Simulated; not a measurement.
CoIr: the effect of functional

CoIr:

```xyz
2
Lattice="2.6385 0.0000 0.0000 -1.3192 2.2850 0.0000 0.0000 0.0000 4.0471" Properties=species:S:1:pos:R:3 pbc="T T T"
Ir    1.3192    0.7617    2.0235
Co    0.0000    0.0000    0.0000
```

The cell comes from a database or a generator and needn't be the stable form of this composition.

The cell isn't the ideal one: volume scaled by 0.96.

Alike in all runs:

- Program: an electronic-structure code
- Task: single point
- Potentials or basis: built-in PAW
- k mesh: 11 × 11 × 7
- Occupations: fermi-dirac, width 0.05 eV
- Spin: collinear spin, ferromagnetic start
- Starting moments: [0.6, 2.0] μB

```tsv
functional	cutoff	pressure (GPa)	moment (μB)
LDA	420 eV (not typed: the program's choice for these potentials)	?	?
PBEsol	420 eV (not typed: the program's choice for these potentials)	5.4	1.43
r2SCAN	500 eV (not typed: the program's choice for these potentials)	17.4	2.47
```

Problem. What does the run with functional LDA give?

Solution. Pressure -2.8 GPa; moment 1.25 μB.

Caveats: the PAW data sets come from PBE, with cores solved anew for the run's functional, which leaves a small shift of forces and pressure; the magnetic or orbital state may not be the lowest (some runs).

Runs at the PBE level aren't shown here.

Wall-clock times with 2 atoms in the input: PBEsol single point, 9.4 s; LDA single point, 12 s; r2SCAN single point, 22 s. They ran on one thread of Intel Xeon at 2.3 GHz. This isn't a like-for-like benchmark. The hosts were shared, so the times are rough. The program was a development build.
